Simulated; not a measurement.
# RbGe: a test of stability by relaxation, part 3 of 4

Aim: for RbGe, relax the cell and break the symmetry and see whether a relaxation comes back.

DFT PBE, scalar-relativistic, plane waves, PAW. Earlier steps stand in the parts before.

## 4. A run with other settings

Contents of input.yaml:

```yaml
crystal:
  lattice:
    - [0.0, 3.593072, 3.593072]
    - [3.593072, 0.0, 3.593072]
    - [3.593072, 3.593072, 0.0]
  atoms:
    - { symbol: Rb, position: [0.0, 0.0, 0.0] }
    - { symbol: Ge, position: [0.5, 0.5, 0.5], spin: 1.15 }
basis:
  ecutwfc: 420
kpoints:
  mp_grid: { grid: [10, 10, 10] }
hamiltonian:
  xc: pbe
scf:
  occupations: { method: fermi_dirac, width: 0.3 }
  n_extra_bands: 0
  max_iter: 75
output:
  forces: true
  eigenvalues: true
  stress: true
magnetization:
  spin_polarized: true
relax:
  adjacent_minimum: "off"
  f_tol: 0.005
  max_steps: 80
  cell: { stress_tol: 0.05 }
```

Run with:

```sh
$ dft run input.yaml --threads 1 --pin off --max-ram 2560MiB --backend cpu --events-out ev --progress --plain --runs-dir out
```

Standard output:

```text
Error: inconsistent input (scf.n_extra_bands): n_bands = 12 cannot host the net starting moment |Σ_I m_I| = 1.1500 μB: with N_el = 23 the majority spin channel must hold (N_el + |M|)/2 = 12.0750 electrons at no more than one per band — at least 13 bands (12 bands cap the reachable moment at 2·n_bands − N_el = 1.0000 μB); raise scf.n_extra_bands until at least 13 bands are solved (omitted, it auto-derives to 19)
```

Wall time 0.07 s (1 thread of Arm Neoverse V1, shared host); peak memory 0.072 GiB.

## 5. What went wrong

The run ended at the input check. Its message: «inconsistent input (scf.n_extra_bands): n_bands = 12 cannot host the net starting moment |Σ_I m_I| = 1.1500 μB: with N_el = 23 the majority spin channel must hold (N_el + |M|)/2 = 12.0750 electrons at no more than one per band ...»

In the input, scf.n_extra_bands is 0. 

Fix: delete scf.n_extra_bands (the default then holds).

## 6. Relaxation repeated from the new cell

Contents of input.yaml:

```yaml
crystal:
  lattice:
    - [0.0, 3.7497242166, 3.7497242166]
    - [3.7497242166, 0.0, 3.7497242166]
    - [3.7497242166, 3.7497242166, 0.0]
  atoms:
    - { symbol: Rb, position: [0.0, 0.0, 0.0], spin: 0.16 }
    - { symbol: Ge, position: [0.5, 0.5, 0.5], spin: 1.83 }
basis:
  ecutwfc: 420
kpoints:
  mp_grid: { grid: [10, 10, 10] }
hamiltonian:
  xc: pbe
scf:
  occupations: { method: gaussian, width: 0.1 }
output:
  forces: true
  stress: true
  eigenvalues: true
  populations: true
magnetization:
  spin_polarized: true
relax:
  adjacent_minimum: "off"
  f_tol: 0.005
  max_steps: 80
  cell: { stress_tol: 0.05 }
```

Run with:

```sh
$ dft run input.yaml --threads 1 --pin off --max-ram 2560MiB --backend cpu --events-out ev --progress --plain --runs-dir out
```

Standard output (excerpt; [...] marks lines left out):

```text
Warning: RAYON_NUM_THREADS=1 ignored (pool sized by the plan → 1); use --threads N
[...]
Pseudopotentials: kind: paw
Pseudopotential: Rb, paw, valence charge 9, recommended cutoff 420 eV (normal), Rb.paw
Pseudopotential: Ge, paw, valence charge 14, recommended cutoff 420 eV (normal), Ge.paw
Functional definition: PBE
[...]
Crystal: 2 atoms, lattice volume = 105.445 Å³
[...]
  cell:  # Å, volume = 105.4455 Å³
    - [0.0, 3.7497242166, 3.7497242166]
    - [3.7497242166, 0.0, 3.7497242166]
    - [3.7497242166, 3.7497242166, 0.0]
  atoms:
    - { symbol: Rb, position: [0.0, 0.0, 0.0] }
    - { symbol: Ge, position: [0.5, 0.5, 0.5] }
--- Löwdin populations: 2 sites ---
  site symbol       q [e]    m [muB]
     0     Rb      8.3014     0.1252
     1     Ge     14.6471     2.5491
  spilling = 0.002241 (of n_electrons = 23.000000)
```

Run time: 32 s. Hardware: 1 thread of Arm Neoverse V1, shared host; peak memory 0.45 GiB.

Relaxation path:

```csv
step,energy from step 1 (eV/cell),largest force component (eV/Å),pressure (GPa),volume (Å³)
1,0.0000,0.0000,0.01,105.45
2,0.0000,0.0000,0.01,105.45
```

Step 1 is the start. Step 2 repeats the geometry before it on a plane-wave basis chosen anew for that cell, so its energy need not be comparable with the rows above.

Lengths and angles in the start's conventional setting:

|  | before | after | change |
| --- | --- | --- | --- |
| a (Å) | 7.499 | 7.499 | 0.0 % |
| b (Å) | 7.499 | 7.499 | 0.0 % |
| c (Å) | 7.499 | 7.499 | 0.0 % |
| volume (Å³/atom) | 52.72 | 52.72 | 0.0 % |
| shortest distance (Å) | 3.750 | 3.750 | 0.0 % |
| space group (0.01 Å) | Fm-3m | Fm-3m | same |

Forces and stress were held to the start's 48 operations: a distortion of lower symmetry was not tested.

Per atom:

```
atom  moment in the atom's sphere (μB)  Löwdin electrons
 Rb1                              0.14              8.30
 Ge2                              1.66             14.65
```

## 7. The undisturbed cell

Contents of input.yaml:

```yaml
crystal:
  lattice:
    - [0.0, 3.7497242166, 3.7497242166]
    - [3.7497242166, 0.0, 3.7497242166]
    - [3.7497242166, 3.7497242166, 0.0]
  atoms:
    - { symbol: Rb, position: [0.0, 0.0, 0.0], spin: 0.16 }
    - { symbol: Ge, position: [0.5, 0.5, 0.5], spin: 1.83 }
basis:
  ecutwfc: 420
kpoints:
  mp_grid: { grid: [8, 8, 8] }
hamiltonian:
  xc: pbe
scf:
  occupations: { method: gaussian, width: 0.15 }
output:
  forces: true
  stress: true
  eigenvalues: true
  populations: true
  write_density: true
  write_potential: true
  elf: true
  volumetric_format: npy
magnetization:
  spin_polarized: true
```

Run with:

```sh
$ dft run input.yaml --threads 1 --pin off --max-ram 2560MiB --backend cpu --events-out ev --progress --plain --runs-dir out
```

Standard output:

```text
Warning: RAYON_NUM_THREADS=1 ignored (pool sized by the plan → 1); use --threads N
Engine: dft, aarch64-unknown-linux-gnu
Pseudopotentials: kind: paw
Pseudopotential: Rb, paw, valence charge 9, recommended cutoff 420 eV (normal), Rb.paw
Pseudopotential: Ge, paw, valence charge 14, recommended cutoff 420 eV (normal), Ge.paw
Functional definition: PBE
  parameter kappa = 0.804
  parameter beta = 0.06672455060314922
  exchange = pbe_x(kappa = kappa, mu = beta*pi^2/3)
  correlation = pbe_c(beta = beta)
Crystal: 2 atoms, lattice volume = 105.445 Å³
Basis set: ecut = 420 eV, 2085 PW (Γ), exchange–correlation on 72×72×72 points (8 copies of the dense FFT grid, shifted against one another)
Bands: 17, of which v1, the nominal top of the filled ones, is band 12 counted from 1 (11 counted from 0)
Symmetry: 48 space group operations
Space group: Fm-3m (ITA 225), of the structure as read, at distance tolerance 4.7e-5 Å
Magnetic group: BNS 225.116 (UNI 1618), of the structure as read, at distance tolerance 4.7e-5 Å
k-points: 29 of 512
Non-local potential: Rb, projectors of the file, l = 0: 3, l = 1: 2, l = 2: 2
Non-local potential: Ge, projectors of the file, l = 0: 2, l = 1: 2, l = 2: 3, l = 3: 1
PAW form: soft (Blöchl's): semilocal exchange-correlation on the pseudo side does not see the compensation charge
PAW one-centre angular grid: Rb, 110 points (default); XC on 64 Gauss nodes
PAW one-centre angular grid: Ge, 590 points (default); XC on 64 Gauss nodes
Initial density: superposition of atomic densities (chi_scale 0.1, normalization cell, long waves kept (reshape's long-wave potential 0.00 eV rms))
Starting moments: Σ|m| = 1.99 μB on 2 of 2 sites
Initial wavefunctions: pseudopotential atomic-orbital guess
Functional: x = pbe(κ = 0.804, μ = 0.2195149727645171), c = pbe(β = 0.06672455060314922)
SCF iter   1: F=—  HF=-7560.713198 eV  |F-HF|=—  |Δ(HF+E_count)|=         —  Δρ=8.87e-2 (↑8.87e-2 ↓7.26e-2)  dr2=1.42e0  dr2_m=6.20e0  M=0.668 μB ∫|m|=0.668 μB  β_m=0.30  ethr=3.10e-3  ⟨swp⟩=7.1  Hψ=5726  notcnv=0
preconditioner: auto → Kerker (q_TF=auto, 2.117 Å⁻¹)  [metal: Δε(μ)=0.029 eV  Ē_g=6.329 eV  σ=0.150 eV  W_gap=0.11  n_scr=14 (ndim 8)  ℏωp=8.1 eV  f_vac=0.000  D(μ)=4.19/eV (n_scr^D=26)]
spin=Collinear: Kerker preconditioning applied to the charge; magnetization (m = ρ↑ − ρ↓) channel mixes plain (no charge-response kernel on spin).
SCF iter   2: F=—  HF=-7560.692894 eV  |F-HF|=—  |Δ(HF+E_count)|=   2.03e-2  Δρ=6.15e-2 (↑6.15e-2 ↓5.23e-2)  dr2=7.70e-1  dr2_m=3.08e0  M=0.706 μB ∫|m|=0.706 μB  β_m=0.30  ethr=3.10e-3  ⟨swp⟩=2.7  Hψ=1958  notcnv=0  defer=14
SCF iter   3: F=—  HF=-7560.509892 eV  |F-HF|=—  |Δ(HF+E_count)|=   1.83e-1  Δρ=4.05e-2 (↑3.86e-2 ↓4.05e-2)  dr2=4.38e-2  dr2_m=1.51e0  M=0.837 μB ∫|m|=0.837 μB  β_m=0.30  ethr=3.10e-3  ⟨swp⟩=4.1  Hψ=2209  notcnv=0  defer=14
SCF iter   4: F=—  HF=-7560.552035 eV  |F-HF|=—  |Δ(HF+E_count)|=   4.21e-2  Δρ=2.78e-2 (↑2.77e-2 ↓2.78e-2)  dr2=1.40e-2  dr2_m=7.43e-1  M=0.909 μB ∫|m|=0.909 μB  β_m=0.30  ethr=1.90e-4  ⟨swp⟩=2.1  Hψ=1996  notcnv=0  defer=9
SCF iter   5: F=—  HF=-7560.591608 eV  |F-HF|=—  |Δ(HF+E_count)|=   3.96e-2  Δρ=1.99e-2 (↑1.99e-2 ↓1.91e-2)  dr2=5.03e-3  dr2_m=3.68e-1  M=0.974 μB ∫|m|=0.974 μB  β_m=0.30  ethr=6.07e-5  ⟨swp⟩=2.0  Hψ=1551  notcnv=0  defer=9
SCF iter   6: F=—  HF=-7560.608528 eV  |F-HF|=—  |Δ(HF+E_count)|=   1.69e-2  Δρ=1.38e-2 (↑1.37e-2 ↓1.38e-2)  dr2=1.18e-3  dr2_m=1.83e-1  M=1.027 μB ∫|m|=1.027 μB  β_m=0.30  ethr=2.19e-5  ⟨swp⟩=2.5  Hψ=1748  notcnv=0  defer=9
SCF iter   7: F=—  HF=-7560.621212 eV  |F-HF|=—  |Δ(HF+E_count)|=   1.27e-2  Δρ=9.72e-3 (↑9.70e-3 ↓9.72e-3)  dr2=6.07e-4  dr2_m=9.10e-2  M=1.077 μB ∫|m|=1.077 μB  β_m=1.00  ethr=5.13e-6  ⟨swp⟩=2.1  Hψ=1596  notcnv=0  defer=9
SCF iter   8: F=—  HF=-7560.610146 eV  |F-HF|=—  |Δ(HF+E_count)|=   1.11e-2  Δρ=1.28e-3 (↑1.28e-3 ↓1.08e-3)  dr2=3.17e-4  dr2_m=1.31e-3  M=1.231 μB ∫|m|=1.231 μB  β_m=1.00  ethr=2.64e-6  ⟨swp⟩=2.0  Hψ=1645  notcnv=0  defer=9
SCF iter   9: F=—  HF=-7560.633018 eV  |F-HF|=—  |Δ(HF+E_count)|=   2.29e-2  Δρ=1.29e-3 (↑1.29e-3 ↓9.16e-4)  dr2=1.09e-3  dr2_m=1.11e-3  M=1.369 μB ∫|m|=1.369 μB  β_m=1.00  ethr=1.38e-6  ⟨swp⟩=2.0  Hψ=1610  notcnv=0  defer=9
SCF iter  10: F=—  HF=-7560.647519 eV  |F-HF|=—  |Δ(HF+E_count)|=   1.45e-2  Δρ=1.77e-3 (↑1.77e-3 ↓8.82e-4)  dr2=6.12e-3  dr2_m=1.48e-3  M=1.523 μB ∫|m|=1.523 μB  β_m=1.00  ethr=1.38e-6  ⟨swp⟩=2.0  Hψ=1671  notcnv=0  defer=9
SCF iter  11: F=—  HF=-7560.659004 eV  |F-HF|=—  |Δ(HF+E_count)|=   1.15e-2  Δρ=2.22e-3 (↑2.22e-3 ↓1.03e-3)  dr2=1.17e-2  dr2_m=2.11e-3  M=1.705 μB ∫|m|=1.705 μB  β_m=1.00  ethr=1.38e-6  ⟨swp⟩=2.0  Hψ=1602  notcnv=0  defer=9
SCF iter  12: F=—  HF=-7560.672186 eV  |F-HF|=—  |Δ(HF+E_count)|=   1.32e-2  Δρ=2.82e-3 (↑2.82e-3 ↓1.25e-3)  dr2=2.04e-2  dr2_m=3.25e-3  M=1.931 μB ∫|m|=1.931 μB  β_m=1.00  ethr=1.38e-6  ⟨swp⟩=2.0  Hψ=1603  notcnv=0  defer=9
SCF iter  13: F=—  HF=-7560.688518 eV  |F-HF|=—  |Δ(HF+E_count)|=   1.63e-2  Δρ=3.30e-3 (↑3.30e-3 ↓1.43e-3)  dr2=3.00e-2  dr2_m=4.27e-3  M=2.187 μB ∫|m|=2.187 μB  β_m=1.00  ethr=1.38e-6  ⟨swp⟩=2.0  Hψ=1620  notcnv=0  defer=9
SCF iter  14: F=—  HF=-7560.707096 eV  |F-HF|=—  |Δ(HF+E_count)|=   1.86e-2  Δρ=3.67e-3 (↑3.67e-3 ↓1.43e-3)  dr2=4.71e-2  dr2_m=4.36e-3  M=2.429 μB ∫|m|=2.429 μB  β_m=1.00  ethr=1.38e-6  ⟨swp⟩=2.0  Hψ=1703  notcnv=0  defer=10
SCF iter  15: F=—  HF=-7560.724753 eV  |F-HF|=—  |Δ(HF+E_count)|=   1.77e-2  Δρ=3.75e-3 (↑3.75e-3 ↓1.38e-3)  dr2=6.68e-2  dr2_m=3.35e-3  M=2.612 μB ∫|m|=2.612 μB  β_m=1.00  ethr=1.38e-6  ⟨swp⟩=2.2  Hψ=1807  notcnv=0  defer=17
SCF iter  16: F=—  HF=-7560.733073 eV  |F-HF|=—  |Δ(HF+E_count)|=   8.32e-3  Δρ=3.66e-3 (↑3.66e-3 ↓1.55e-3)  dr2=8.65e-2  dr2_m=1.96e-3  M=2.706 μB ∫|m|=2.706 μB  β_m=0.30  ethr=1.38e-6  ⟨swp⟩=2.0  Hψ=1604  notcnv=0  defer=17
Mixer restart at iter 16: flushing history
spin-set hold released at iteration 16 (site moments' squared step at or under half its running peak, from the soft ceiling on): the magnetisation degrees of freedom join the quasi-Newton model from the next iteration; the mixer history was flushed
SCF iter  17: F=—  HF=-7560.725964 eV  |F-HF|=—  |Δ(HF+E_count)|=   7.11e-3  Δρ=2.87e-3 (↑2.87e-3 ↓1.39e-3)  dr2=6.09e-2  dr2_m=1.01e-3  M=2.717 μB ∫|m|=2.717 μB  β_m=0.50  ethr=1.38e-6  ⟨swp⟩=2.1  Hψ=1604  notcnv=0  defer=18
SCF iter  18: F=—  HF=-7560.712689 eV  |F-HF|=—  |Δ(HF+E_count)|=   1.33e-2  Δρ=8.97e-4 (↑7.16e-4 ↓8.97e-4)  dr2=7.85e-3  dr2_m=3.61e-5  M=2.731 μB ∫|m|=2.731 μB  β_m=0.57  ethr=1.38e-6  ⟨swp⟩=2.9  Hψ=2062  notcnv=0  defer=44
SCF iter  19: F=—  HF=-7560.712657 eV  |F-HF|=—  |Δ(HF+E_count)|=   3.19e-5  Δρ=7.31e-4 (↑7.31e-4 ↓5.66e-4)  dr2=6.50e-4  dr2_m=2.74e-4  M=2.715 μB ∫|m|=2.715 μB  β_m=0.79  ethr=1.38e-6  ⟨swp⟩=2.7  Hψ=2075  notcnv=0  defer=50
SCF iter  20: F=—  HF=-7560.715154 eV  |F-HF|=—  |Δ(HF+E_count)|=   2.50e-3  Δρ=8.53e-5 (↑8.12e-5 ↓8.53e-5)  dr2=5.13e-5  dr2_m=7.57e-7  M=2.685 μB ∫|m|=2.685 μB  β_m=0.89  ethr=1.38e-6  ⟨swp⟩=2.5  Hψ=1734  notcnv=0  defer=50
SCF iter  21: F=—  HF=-7560.715318 eV  |F-HF|=—  |Δ(HF+E_count)|=   1.64e-4  Δρ=3.28e-5 (↑3.28e-5 ↓2.67e-5)  dr2=5.09e-6  dr2_m=2.32e-7  M=2.682 μB ∫|m|=2.682 μB  β_m=0.95  ethr=2.23e-7  ⟨swp⟩=2.0  Hψ=1352  notcnv=0  defer=52
SCF iter  22: F=—  HF=-7560.715347 eV  |F-HF|=—  |Δ(HF+E_count)|=   2.88e-5  Δρ=1.42e-5 (↑1.42e-5 ↓1.11e-5)  dr2=8.07e-7  dr2_m=8.72e-8  M=2.683 μB ∫|m|=2.683 μB  β_m=0.97  ethr=2.21e-8  ⟨swp⟩=2.6  Hψ=1581  notcnv=0  defer=52
SCF iter  23: F=-7560.715350 eV  HF=-7560.715350 eV  |F-HF|=5.07e-9  |Δ(HF+E_count)|=   2.50e-6  Δρ=2.46e-6 (↑2.36e-6 ↓2.46e-6)  dr2=4.56e-8  dr2_m=7.95e-10  M=2.684 μB ∫|m|=2.684 μB  ethr=4.35e-10  ⟨swp⟩=11.5  Hψ=8057  notcnv=0
SCF 1 converged in 23 iterations: F = -7560.715350 eV  dr2 = 4.56e-8
SCF converged after 23 iterations
Magnetization: 2.6841 μB (12.8420 up, 10.1580 down)
Absolute magnetization: 2.6890 μB (∫|ρ↑−ρ↓|, with the PAW one-centre terms)
Spin contamination: 0.0021 ħ² per cell (⟨S²⟩ above its minimum at these occupations)
Per-site moments (μB) at R_I (Å): [(0.13986616482008787, 1.5467612393475), (1.6411125731648784, 1.5467612393475)]
Free energy (F): -7560.715350 eV
Harris-Foulkes:  -7560.715350 eV  (|F-HF|=5.07e-9)
Internal energy: -7560.692495 eV  (E = F + TS)
E sigma→0 (E₀):  -7560.703922 eV
Entropy (-TS):   -0.022855 eV (-11.427 meV/atom)
Fermi energy:    2.475780 eV
--- Per-component energies (eV) ---
  E_band       = -322.899115
  E_kinetic    = 302.038550
  E_local      = -3587.469531  (includes V_loc(G=0)·N_el)
  E_nonlocal   = 587.759171
  E_hartree    = 1458.600400
  E_xc         = -204.658137
  E_vxc        = -199.324063  (∫ρ·V_xc dr)
  E_paw        = -4634.055978  (= ΣΔE_a)
  E_vpaw       = -343.103005  (= ΣTr[D̂ρ^β])
  E_aug_tail   = 0.000284  (compensation charges beyond the density's cutoff)
  E_ewald      = -1482.907252
  E_smearing   = -0.022855  (= −TS)
  E_closure    = 0.000000  (closes the sum)
  Σ components = -7560.715350   (vs F -7560.715350, Δ=0.00e0)
--- Forces (eV/Å), atoms counted from 1 ---
  atom   1  Rb    -0.00000000    -0.00000000     0.00000000
  atom   2  Ge     0.00000000    -0.00000000     0.00000000
  max |Σ_I F_I| component: 1.04e-28 eV/Å
--- Stress (GPa, compression-positive) ---
       -0.004957      -0.000000      -0.000000
        0.000000      -0.004957       0.000000
        0.000000      -0.000000      -0.004957
  P = ⅓ Tr σ = -0.0050 GPa (-0.050 kbar)
--- Band table (eV; the first three rows and the last of 58) ---
  k-point 0 ↑: bands = ["-24.9223", "-21.6635", "-21.6635", "-21.6609", "-21.6609", "-21.6609", "-9.0025", "-9.0025", "-9.0025", "-5.5444", "2.7251", "2.7251", "2.7251", "4.4265", "6.4748", "6.4748", "6.4748"]
  k-point 1 ↑: bands = ["-24.9220", "-21.6635", "-21.6635", "-21.6608", "-21.6608", "-21.6608", "-9.0204", "-9.0033", "-9.0033", "-5.4934", "2.2621", "2.6268", "2.6268", "4.9315", "6.4478", "6.6480", "6.6480"]
  k-point 2 ↑: bands = ["-24.9212", "-21.6635", "-21.6635", "-21.6608", "-21.6608", "-21.6608", "-9.0622", "-9.0053", "-9.0053", "-5.3682", "1.5576", "2.4173", "2.4173", "5.5242", "6.8416", "7.1093", "7.1093"]
  k-point 28 ↓: bands = ["-24.8518", "-21.4978", "-21.4977", "-21.4952", "-21.4952", "-21.4952", "-8.9766", "-8.9766", "-8.9636", "-3.6638", "3.2135", "3.2135", "3.3115", "7.4222", "7.4222", "7.6465", "8.8152"]
--- Löwdin populations: 2 sites ---
  site symbol       q [e]    m [muB]
     0     Rb      8.3049     0.1215
     1     Ge     14.6438     2.5187
  spilling = 0.002230 (of n_electrons = 23.000000)
```

Wall time 15 s (1 thread of Arm Neoverse V1, shared host); peak memory 0.4 GiB.

Site by site:

```
atom  moment in the atom's sphere (μB)  Löwdin electrons
 Rb1                              0.14              8.30
 Ge2                              1.64             14.64
```

The maps below are laid out on this run's own conventional cell (a, b, c = 7.499, 7.499, 7.499 Å).

Density in a lattice plane of the grid's cell (edges 7.50 and 7.50 Å, at 0.000 of the third edge), which holds Rb and Ge.

Ten even steps from ' ' (0.01 e/Å³) to '@' (45.06 e/Å³):
```
                      ..::..                    
                                                
                                                
                                                
                                                
                                                
                                                
                                                
::..                                          ..
@@==                                          ==
::..                                          ..
                                                
                                                
                                                
                                                
                                                
                                                
                                                
                      ..::..                    
                      ==@@==                    
```
Columns run along the first of these edges and rows up along the second, over one cell in 24 and 20 even steps from the bottom left corner. Atoms in the plane (fractional): Rb at (0.00, 0.00), Rb at (0.50, 0.50), Ge at (0.00, 0.50), Ge at (0.50, 0.00).

ELF in the same plane.

Values, 12 rows by 12 columns:
```
0.83 0.87 0.30 0.17 0.74 0.49 0.27 0.49 0.74 0.17 0.31 0.86
0.51 0.30 0.04 0.13 0.62 0.74 0.70 0.74 0.62 0.13 0.04 0.31
0.17 0.17 0.13 0.06 0.13 0.17 0.17 0.17 0.13 0.06 0.13 0.17
0.70 0.74 0.62 0.13 0.04 0.30 0.51 0.31 0.04 0.13 0.62 0.74
0.27 0.49 0.74 0.17 0.30 0.87 0.83 0.86 0.31 0.17 0.74 0.49
0.20 0.27 0.70 0.17 0.51 0.83 0.01 0.83 0.51 0.17 0.70 0.27
0.27 0.49 0.74 0.17 0.31 0.86 0.83 0.87 0.30 0.17 0.74 0.49
0.70 0.74 0.62 0.13 0.04 0.31 0.51 0.30 0.04 0.13 0.62 0.74
0.17 0.17 0.13 0.06 0.13 0.17 0.17 0.17 0.13 0.06 0.13 0.17
0.51 0.31 0.04 0.13 0.62 0.74 0.70 0.74 0.62 0.13 0.04 0.30
0.83 0.86 0.31 0.17 0.74 0.49 0.27 0.49 0.74 0.17 0.30 0.87
0.01 0.83 0.51 0.17 0.70 0.27 0.20 0.27 0.70 0.17 0.51 0.83
```
Columns run along the first of these edges and rows up along the second, over one cell in 12 and 12 even steps from the bottom left corner. Atoms in the plane (fractional): Rb at (0.00, 0.00), Rb at (0.50, 0.50), Ge at (0.00, 0.50), Ge at (0.50, 0.00).

Both are smooth fields of the valence electrons: close to the nuclei they are not physical.

Spin density (up less down) in a lattice plane of the grid's cell (edges 7.50 and 7.50 Å, at 0.000 of the third edge), which holds Rb and Ge.

Values in e/Å³, 12 rows by 12 columns:
```
0.02 0.01 0.01 0.02 0.07 0.13 0.09 0.13 0.07 0.02 0.01 0.01
0.01 0.01 0.01 0.01 0.03 0.07 0.09 0.07 0.03 0.01 0.01 0.01
0.03 0.02 0.01 0.01 0.01 0.02 0.03 0.02 0.01 0.01 0.01 0.02
0.09 0.07 0.03 0.01 0.01 0.01 0.01 0.01 0.01 0.01 0.03 0.07
0.09 0.13 0.07 0.02 0.01 0.01 0.02 0.01 0.01 0.02 0.07 0.13
0.12 0.09 0.09 0.03 0.01 0.02 0.00 0.02 0.01 0.03 0.09 0.09
0.09 0.13 0.07 0.02 0.01 0.01 0.02 0.01 0.01 0.02 0.07 0.13
0.09 0.07 0.03 0.01 0.01 0.01 0.01 0.01 0.01 0.01 0.03 0.07
0.03 0.02 0.01 0.01 0.01 0.02 0.03 0.02 0.01 0.01 0.01 0.02
0.01 0.01 0.01 0.01 0.03 0.07 0.09 0.07 0.03 0.01 0.01 0.01
0.02 0.01 0.01 0.02 0.07 0.13 0.09 0.13 0.07 0.02 0.01 0.01
0.00 0.02 0.01 0.03 0.09 0.09 0.12 0.09 0.09 0.03 0.01 0.02
```
Columns run along the first of these edges and rows up along the second, over one cell in 12 and 12 even steps from the bottom left corner. Atoms in the plane (fractional): Rb at (0.00, 0.00), Rb at (0.50, 0.50), Ge at (0.00, 0.50), Ge at (0.50, 0.00).

Maxima of ELF outside the ion cores: 0.76 beside Ge, off the lines to its neighbours, 1.4 Å from Ge.

The reference gives a free energy of -7560.7153 eV, pressure 0.00 GPa, largest force 0.000 eV/Å and gap on the mesh none (metal).

## 8. Breaking the symmetry

All atoms moved at random, sigma 0.4 Å a component, cell strained at random, sigma 0.01. Displacements in the unstrained cell, with the mean shift removed:

```
atom  ux (Å)  uy (Å)  uz (Å)
 Rb1  -0.061  -0.037   0.374
 Ge2   0.061   0.037  -0.374
```

Strain (xx, yy, zz, yz, xz, xy; engineering shear): (0.0091, -0.0087, 0.0040, -0.0085, -0.0262, 0.0048).

(Continued in part 4 of 4.)
